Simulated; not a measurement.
This script for an equation of state with a fit of Be₃Fe, space group Pm-3m with the program, Python API holds a mistake.

`eos_be3fe.py`
```python
# -*- coding: utf-8 -*-
import dft as az
import numpy as np
from scipy.optimize import curve_fit

VECTORS = np.array([
    [3.239001, 0.0, 0.0],
    [0.0, 3.239001, 0.0],
    [0.0, 0.0, 3.239001],
])
SITES = [
    ("Be", [0.0, 0.5, 0.5], 0.0),
    ("Be", [0.5, 0.0, 0.5], 0.0),
    ("Be", [0.5, 0.5, 0.0], 0.0),
    ("Fe", [0.0, 0.0, 0.0], 4.5),
]


def make_crystal(cell):
    crystal = az.Crystal(lattice=az.Lattice.of(cell))
    for symbol, position, moment in SITES:
        crystal = crystal.atom(symbol, position, moment=moment or None)
    return crystal

def vinet(v, e0, v0, b0, b1):
    eta = (v / v0) ** (1 / 3)
    return e0 + 2 * b0 * v0 / (b1 - 1) ** 2 * (2 - (5 + 3 * b1 * (eta - 1) - 3 * eta) * np.exp(-1.5 * (b1 - 1) * (eta - 1)))

volumes, energies = [], []
for scale in np.linspace(0.9, 1.1, 9):
    cell = VECTORS * scale ** (1 / 3)
    model = (
        make_crystal(cell).calculation()
        .functional(az.Functional.R2SCAN)
        .basis(600)
        .occupations("fixed")
        .spin("collinear")
        .scf(max_iterations=80)
        .kpoints(7, 7, 7)
    )
    report = model.run(threads=1, pin="off").report
    volumes.append(abs(np.linalg.det(cell)) / len(SITES))
    energies.append(report["free_energy_ev"] / len(SITES))
    print(f"V = {volumes[-1]:8.4f} A^3/atom  F = {energies[-1]:.5f} eV/atom")

guess = (min(energies), volumes[int(np.argmin(energies))], 0.5, 4.5)
(e0, v0, b0, b1), _ = curve_fit(vinet, np.array(volumes), np.array(energies), p0=guess, maxfev=20000)
print(f"Vinet fit: V0 = {v0:.4f} A^3/atom, B0 = {160.21766 * b0:.1f} GPa, B1 = {b1:.2f}")
print("largest residual", round(1000 * float(np.abs(vinet(np.array(volumes), e0, v0, b0, b1) - energies).max()), 3), "meV/atom")
```

```console
$ python eos_be3fe.py
Traceback (most recent call last):
  File "eos_be3fe.py", line 41, in <module>
    report = model.run(threads=1, pin="off").report
             ~~~~~~~~~^^^^^^^^^^^^^^^^^^^^^^
  ...
dft.RefusalError: inconsistent input (scf.occupations.method, magnetization): a σ = 0 step fill (method: fixed, or a smearing width below the step floor) with no hard lock on the total moment puts the same N_el/2 bands in each spin channel, which gives a total moment of zero, but the starting moments sum to +4.5000 μB; make the starting moments (crystal.atoms[].spin / magnetization.per_species / magnetization.initial_magnetization) sum to zero, or set magnetization.spin_locking.lock_magnetization: hard with an even integer magnetization.initial_magnetization, or use a smearing method with a finite width, such as fermi_dirac
```
(Library frames cut from the traceback.)

Find the fault and give the corrected script.

The fault: fixed occupations, though the bands overlap at this level of theory. The correction:

```diff
--- before
+++ after
@@ -35,3 +35,3 @@
         .basis(600)
-        .occupations("fixed")
+        .occupations("fermi_dirac", width=0.15)
         .spin("collinear")
```

After the fix:

```console
$ python eos_be3fe.py
DeckWarning: where an SCF of this run starts from atoms to list the orders of its open shells, Fe (site 3, from 0) starts with 4.00 μB on its 3d shell, in the place of the 4.50 μB that the deck gives it: its open shells can hold no more by Hund's first rule. [...]
V =   7.6457 A^3/atom  F = -1191.59536 eV/atom
V =   7.8581 A^3/atom  F = -1191.61866 eV/atom
V =   8.0704 A^3/atom  F = -1191.63459 eV/atom
V =   8.2828 A^3/atom  F = -1191.64403 eV/atom
V =   8.4952 A^3/atom  F = -1191.64774 eV/atom
V =   8.7076 A^3/atom  F = -1191.64639 eV/atom
V =   8.9200 A^3/atom  F = -1191.64056 eV/atom
V =   9.1323 A^3/atom  F = -1191.63077 eV/atom
V =   9.3447 A^3/atom  F = -1191.61748 eV/atom
Vinet fit: V0 = 8.5408 A^3/atom, B0 = 149.6 GPa, B1 = 3.98
largest residual 0.006 meV/atom
```
(Warnings from the package without file and line, shortened.)

Notes:
- Absolute energies stand on the zero of these potentials, so only differences at equal settings mean something.
- Other magnetic orders than the one started from may lie lower.
- For a metal this k-point mesh is coarse: on a finer one energies can move by several to tens of meV an atom and pressures by half a GPa or more, differences at one mesh by less.
- The smearing is wide enough that free energy and stress hold a thermal part of the electrons.
- r2SCAN tends to overestimate the moments of itinerant magnets.
- The structure comes from a database of computed cells and needn't be a stable or known phase.
- Run time: 71 s on 1 thread of Intel(R) Xeon(R) Processor @ 2.30GHz, on a shared host, peak memory 0.62 GiB.
